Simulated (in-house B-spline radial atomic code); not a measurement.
**Ac⁷⁵⁺: excited configurations**

Wanted: excitation energies of Ac⁷⁵⁺ as differences of total energies (ΔSCF).

Method: Dirac-Hartree-Fock, average of configuration, Fermi nucleus, basis-set limit. Code: in-house B-spline radial atomic code version 1.

### 1 The atom as given

```
element       : actinium (Z = 89)
charge        : +75
electrons     : 14
configuration : [Ne] 3s2 3p2
Hamiltonian   : Dirac-Coulomb
nucleus       : Fermi, rms radius 5.670 fm
```

Outer shells as boxes (Hund's rule):

[Ne] 3s2 3p2
```
[Ne] core
3s [↑↓]
3p [↑ ][↑ ][  ]
```

The boxes draw the filling by Hund's rule, which heavy ions in jj coupling don't follow; these runs average over all states of the configuration.

Settings of the run:

```ini
Z = 89
electrons = 14.0
configuration = [Ne] 3s2 3p2
hamiltonian = dirac
method = hf
spin_polarised = False
nucleus = fermi
rms_radius = 5.669742287528599
mass_number = 227
atomic_mass = 227.027750594
speed_of_light = 137.035999084
```

From the earlier run of the reference: total energy -18370.201493 hartree. Levels, eight at most:

```tsv
orbital	occupation	energy (eV)	<r> (bohr)
1s1/2	2	-114544.7	0.01432
2s1/2	2	-26688.0	0.05870
2p1/2	2	-25998.5	0.04779
2p3/2	4	-22662.9	0.05722
3s1/2	2	-10746.8	0.1440
3p1/2	0.666667	-10519.6	0.1343
3p3/2	1.33333	-9621.00	0.1483
```

### 2 Configuration [He] 2s2 2p5 3s2 3p2 6g1

Changes to the settings of step 1:

```diff
@@ -2,3 +2,3 @@
 electrons = 14.0
-configuration = [Ne] 3s2 3p2
+configuration = [He] 2s2 2p5 3s2 3p2 6g1
 hamiltonian = dirac
```

Main fields of the result record, rounded:

```text
{
  "status": "converged",
  "scf [iteration, energy, orbital gradient]": [
    [1, -17530.3756135, 15.5],
    [2, -17577.4436389, 0.436],
    [3, -17577.4811195, 0.211],
    [4, -17577.4899044, 0.102],
    [5, -17577.4925896, 0.00341],
    [6, -17577.4925924, 4.93e-06],
    [7, -17577.4925924, 3.71e-08]
  ],
  "energy [hartree]": {"total": -17577.4925924, "kinetic": 22265.0609731, "nuclear": -40915.9135979, "coulomb": 1241.10644333, "exact_exchange": -167.746410915},
  "breit [hartree]": {"gaunt": 26.25291, "retardation": -2.264272, "frequency_dependence": -0.6069151},
  "qed [hartree]": {"self_energy": 28.74862, "uehling": -6.928187, "wichmann_kroll": 0.3539251},
  "recoil [hartree]": 0.03158844,
  "total_with_corrections [hartree]": -17531.9049226,
  "orbitals [hartree, bohr; first row names the columns]": [
    ["name", "occ", "eps", "<r>"],
    ["1s1/2", 2.0, -4229.1526, 0.014315],
    ["2s1/2", 2.0, -992.74743, 0.058487],
    ["2p1/2", 1.6667, -969.86903, 0.047536],
    ["2p3/2", 3.3333, -846.16157, 0.056883],
    ["3s1/2", 2.0, -400.79576, 0.14292],
    ["3p1/2", 0.66667, -392.95391, 0.13313],
    ["3p3/2", 1.3333, -359.28033, 0.14702],
    ["6g7/2", 0.44444, -80.862646, 0.57184],
    ["6g9/2", 0.55556, -80.649602, 0.57398]
  ],
  "sum_r [bohr^k]": {"-1": 459.8394, "1": 1.558077, "2": 0.4907042},
  "energy_minus_base [hartree]": 792.708901,
  "energy_minus_base_with_corrections [hartree]": 790.466404
}
```

Run time: 0.76 s. Hardware: 1 thread, shared host.

energy_minus_base is the energy less that of the reference run.

### 3 Run with [Ne] 3s1 3p2 4d1

Changes to the settings of step 2:

```diff
@@ -2,3 +2,3 @@
 electrons = 14.0
-configuration = [He] 2s2 2p5 3s2 3p2 6g1
+configuration = [Ne] 3s1 3p2 4d1
 hamiltonian = dirac
```

Result record:

```text
{
  "status": "converged",
  "scf [iteration, energy, orbital gradient]": [
    [1, -18115.3427859, 16.9],
    [2, -18163.3091904, 0.581],
    [3, -18163.3725764, 0.278],
    [4, -18163.3871488, 0.133],
    [5, -18163.3914868, 0.0057],
    [6, -18163.3914944, 2.78e-06],
    [7, -18163.3914944, 2.04e-08]
  ],
  "energy [hartree]": {"total": -18163.3914944, "kinetic": 22876.496795, "nuclear": -42230.4482813, "coulomb": 1373.41805628, "exact_exchange": -182.858064335},
  "breit [hartree]": {"gaunt": 28.33763, "retardation": -2.528101, "frequency_dependence": -0.7248875},
  "qed [hartree]": {"self_energy": 28.42419, "uehling": -6.819151, "wichmann_kroll": 0.3489715},
  "recoil [hartree]": 0.03110515,
  "total_with_corrections [hartree]": -18116.3217468,
  "orbitals [hartree, bohr; first row names the columns]": [
    ["name", "occ", "eps", "<r>"],
    ["1s1/2", 2.0, -4213.686, 0.014322],
    ["2s1/2", 2.0, -983.57469, 0.058718],
    ["2p1/2", 2.0, -958.70495, 0.04776],
    ["2p3/2", 4.0, -835.9259, 0.057183],
    ["3s1/2", 1.0, -397.04143, 0.14362],
    ["3p1/2", 0.66667, -388.17258, 0.13395],
    ["3p3/2", 1.3333, -354.94729, 0.14796],
    ["4d3/2", 0.4, -189.90805, 0.25946],
    ["4d5/2", 0.6, -186.91192, 0.26464]
  ],
  "sum_r [bohr^k]": {"-1": 474.6075, "1": 1.163088, "2": 0.1811012},
  "energy_minus_base [hartree]": 206.809999,
  "energy_minus_base_with_corrections [hartree]": 206.04958
}
```

Run time: 0.63 s. Hardware: 1 thread, shared host.

### 4 [He] 2s2 2p5 3s2 3p2 4d1

Changes to the settings of step 3:

```diff
@@ -2,3 +2,3 @@
 electrons = 14.0
-configuration = [Ne] 3s1 3p2 4d1
+configuration = [He] 2s2 2p5 3s2 3p2 4d1
 hamiltonian = dirac
```

Result record:

```text
{
  "status": "converged",
  "scf [iteration, energy, orbital gradient]": [
    [1, -17638.6161242, 15.4],
    [2, -17685.4884583, 0.44],
    [3, -17685.5285602, 0.212],
    [4, -17685.5379308, 0.103],
    [5, -17685.5407835, 0.00355],
    [6, -17685.5407867, 6.17e-06],
    [7, -17685.5407867, 5.98e-08]
  ],
  "energy [hartree]": {"total": -17685.5407867, "kinetic": 22378.1331909, "nuclear": -41169.5054166, "coulomb": 1274.20283672, "exact_exchange": -168.371397738},
  "breit [hartree]": {"gaunt": 26.35734, "retardation": -2.288451, "frequency_dependence": -0.606886},
  "qed [hartree]": {"self_energy": 28.74802, "uehling": -6.927042, "wichmann_kroll": 0.3538684},
  "recoil [hartree]": 0.03164107,
  "total_with_corrections [hartree]": -17639.8722975,
  "orbitals [hartree, bohr; first row names the columns]": [
    ["name", "occ", "eps", "<r>"],
    ["1s1/2", 2.0, -4226.2828, 0.014315],
    ["2s1/2", 2.0, -990.09746, 0.058502],
    ["2p1/2", 1.6667, -967.15322, 0.04755],
    ["2p3/2", 3.3333, -843.50936, 0.056903],
    ["3s1/2", 2.0, -398.7806, 0.14307],
    ["3p1/2", 0.66667, -390.87256, 0.13329],
    ["3p3/2", 1.3333, -357.29247, 0.14723],
    ["4d3/2", 0.4, -190.63111, 0.25842],
    ["4d5/2", 0.6, -187.57279, 0.26365]
  ],
  "sum_r [bohr^k]": {"-1": 462.6888, "1": 1.247424, "2": 0.1994866},
  "energy_minus_base [hartree]": 684.660706,
  "energy_minus_base_with_corrections [hartree]": 682.499029
}
```

Wall time 0.63 s (1 thread, shared host).

### 5 [Ne] 3s2 3p1 3d1

Changes to the settings of step 4:

```diff
@@ -2,3 +2,3 @@
 electrons = 14.0
-configuration = [He] 2s2 2p5 3s2 3p2 4d1
+configuration = [Ne] 3s2 3p1 3d1
 hamiltonian = dirac
```

Result record:

```text
{
  "status": "converged",
  "scf [iteration, energy, orbital gradient]": [
    [1, -18296.1567062, 16.7],
    [2, -18344.016085, 0.596],
    [3, -18344.0804797, 0.286],
    [4, -18344.0952706, 0.137],
    [5, -18344.0996698, 0.00583],
    [6, -18344.0996776, 4.9e-06],
    [7, -18344.0996776, 8.03e-08]
  ],
  "energy [hartree]": {"total": -18344.0996776, "kinetic": 23125.0233105, "nuclear": -42701.9691173, "coulomb": 1422.73061706, "exact_exchange": -189.884487912},
  "breit [hartree]": {"gaunt": 28.40195, "retardation": -2.525696, "frequency_dependence": -0.6921953},
  "qed [hartree]": {"self_energy": 28.84907, "uehling": -6.929748, "wichmann_kroll": 0.3542393},
  "recoil [hartree]": 0.031632,
  "total_with_corrections [hartree]": -18296.6104297,
  "orbitals [hartree, bohr; first row names the columns]": [
    ["name", "occ", "eps", "<r>"],
    ["1s1/2", 2.0, -4209.9801, 0.014321],
    ["2s1/2", 2.0, -980.26842, 0.058696],
    ["2p1/2", 2.0, -955.01684, 0.047785],
    ["2p3/2", 4.0, -832.33652, 0.057223],
    ["3s1/2", 2.0, -394.26349, 0.14405],
    ["3p1/2", 0.33333, -386.34158, 0.13433],
    ["3p3/2", 0.66667, -353.38958, 0.14834],
    ["3d3/2", 0.4, -342.78016, 0.12605],
    ["3d5/2", 0.6, -335.60681, 0.13024]
  ],
  "sum_r [bohr^k]": {"-1": 479.9074, "1": 1.030839, "2": 0.1212236},
  "energy_minus_base [hartree]": 26.1018153,
  "energy_minus_base_with_corrections [hartree]": 25.7608969
}
```

Run time: 0.72 s. Hardware: 1 thread, shared host.

Radial density 4πr²n(r) and radial functions P(r) = rR(r):

```tsv
r (bohr)	4πr²n	3p3/2	3d5/2
0.000990	18.83	0.0115	0.0001
0.00138	29.20	0.0212	0.0002
0.00191	43.62	0.0382	0.0004
0.00266	63.19	0.0691	0.0010
0.00370	86.70	0.1230	0.0025
0.00515	110.7	0.2152	0.0064
0.00715	128.3	0.3651	0.0159
0.00995	131.8	0.5988	0.0386
0.0138	120.3	0.9265	0.0902
0.0192	107.6	1.3308	0.2037
0.0267	116.3	1.6925	0.4337
0.0372	142.1	1.7541	0.8563
0.0517	137.9	1.1608	1.5099
0.0719	86.61	-0.2564	2.2987
0.0999	47.43	-1.9958	2.8541
0.139	36.63	-2.8777	2.6751
0.193	16.30	-2.1960	1.7007
0.269	2.060	-0.8611	0.6213
0.373	0.05164	-0.1506	0.1089
0.519	0.0001362	-0.0085	0.0065
```

Clear maxima of the radial density (full grid of the record): 0.0084, 0.044 bohr.

X-ray form factor of the spherical density:

```tsv
sinθ/λ (1/Å)	f (electrons)
0	14.000
0.1	13.991
0.2	13.964
0.3	13.920
0.4	13.858
0.6	13.685
0.8	13.450
1	13.159
1.4	12.442
1.8	11.604
2.5	10.051
4	7.287
6	5.083
```

### 6 Run with [He] 2s2 2p5 3s2 3p2 5g1

Changes to the settings of step 5:

```diff
@@ -2,3 +2,3 @@
 electrons = 14.0
-configuration = [Ne] 3s2 3p1 3d1
+configuration = [He] 2s2 2p5 3s2 3p2 5g1
 hamiltonian = dirac
```

Result record:

```text
{
  "status": "converged",
  "scf [iteration, energy, orbital gradient]": [
    [1, -17565.8274053, 15.5],
    [2, -17612.8839005, 0.436],
    [3, -17612.9214135, 0.211],
    [4, -17612.9302054, 0.102],
    [5, -17612.9328926, 0.00341],
    [6, -17612.9328954, 5.07e-06],
    [7, -17612.9328954, 3.97e-08]
  ],
  "energy [hartree]": {"total": -17612.9328954, "kinetic": 22300.6997984, "nuclear": -40999.137978, "coulomb": 1253.26631018, "exact_exchange": -167.761025923},
  "breit [hartree]": {"gaunt": 26.25323, "retardation": -2.264342, "frequency_dependence": -0.6069038},
  "qed [hartree]": {"self_energy": 28.7485, "uehling": -6.928163, "wichmann_kroll": 0.3539239},
  "recoil [hartree]": 0.03167424,
  "total_with_corrections [hartree]": -17567.3449723,
  "orbitals [hartree, bohr; first row names the columns]": [
    ["name", "occ", "eps", "<r>"],
    ["1s1/2", 2.0, -4228.217, 0.014315],
    ["2s1/2", 2.0, -991.81112, 0.058487],
    ["2p1/2", 1.6667, -968.9329, 0.047536],
    ["2p3/2", 3.3333, -845.22531, 0.056883],
    ["3s1/2", 2.0, -399.86509, 0.14292],
    ["3p1/2", 0.66667, -392.02193, 0.13314],
    ["3p3/2", 1.3333, -358.35203, 0.14703],
    ["5g7/2", 0.44444, -116.38723, 0.35687],
    ["5g9/2", 0.55556, -116.02258, 0.35879]
  ],
  "sum_r [bohr^k]": {"-1": 460.7746, "1": 1.343018, "2": 0.260671},
  "energy_minus_base [hartree]": 757.268598,
  "energy_minus_base_with_corrections [hartree]": 755.026354
}
```

It took 0.67 s on 1 thread, shared host.

### 7 All configurations in order

| net move | configuration | energy above the reference (eV) | with Breit, QED, recoil (eV) | largest <r> (bohr) |
| --- | --- | --- | --- | --- |
| 3p → 3d | [Ne] 3s2 3p1 3d1 | 710.27 | 700.99 | 0.148 |
| 3s → 4d | [Ne] 3s1 3p2 4d1 | 5627.59 | 5606.89 | 0.265 |
| 2p → 4d | [He] 2s2 2p5 3s2 3p2 4d1 | 18630.6 | 18571.7 | 0.264 |
| 2p → 5g | [He] 2s2 2p5 3s2 3p2 5g1 | 20606.3 | 20545.3 | 0.359 |
| 2p → 6g | [He] 2s2 2p5 3s2 3p2 6g1 | 21570.7 | 21509.7 | 0.574 |

Quantum defects of the promoted electron, δ = n − ζ/√(−2ε) with ζ = 76 and ε its orbital energy in hartree:

| promotion | δ |
| --- | --- |
| 3s → 4d | 0.082 |
| 2p → 4d | 0.089 |
| 2p → 5g | 0.014 |
| 2p → 6g | 0.019 |

**Reading.** The lowest of them is 3p → 3d at 710.27 eV and the highest 2p → 6g at 21570.7 eV. 3 of them lie more than 2 % above the ionisation threshold that Koopmans' theorem gives (9621.00 eV), where such states can decay by emitting an electron. Of those tabulated, the defect is largest for 4d (0.09) and least for 5g (0.01); at this charge much of the defect is relativistic. Two partly filled shells share a symmetry and can mix in the average, which may lower the energy, for: 2p → 4d; 2p → 5g; 2p → 6g. These are averages over configurations, without correlation, not spectroscopic levels.
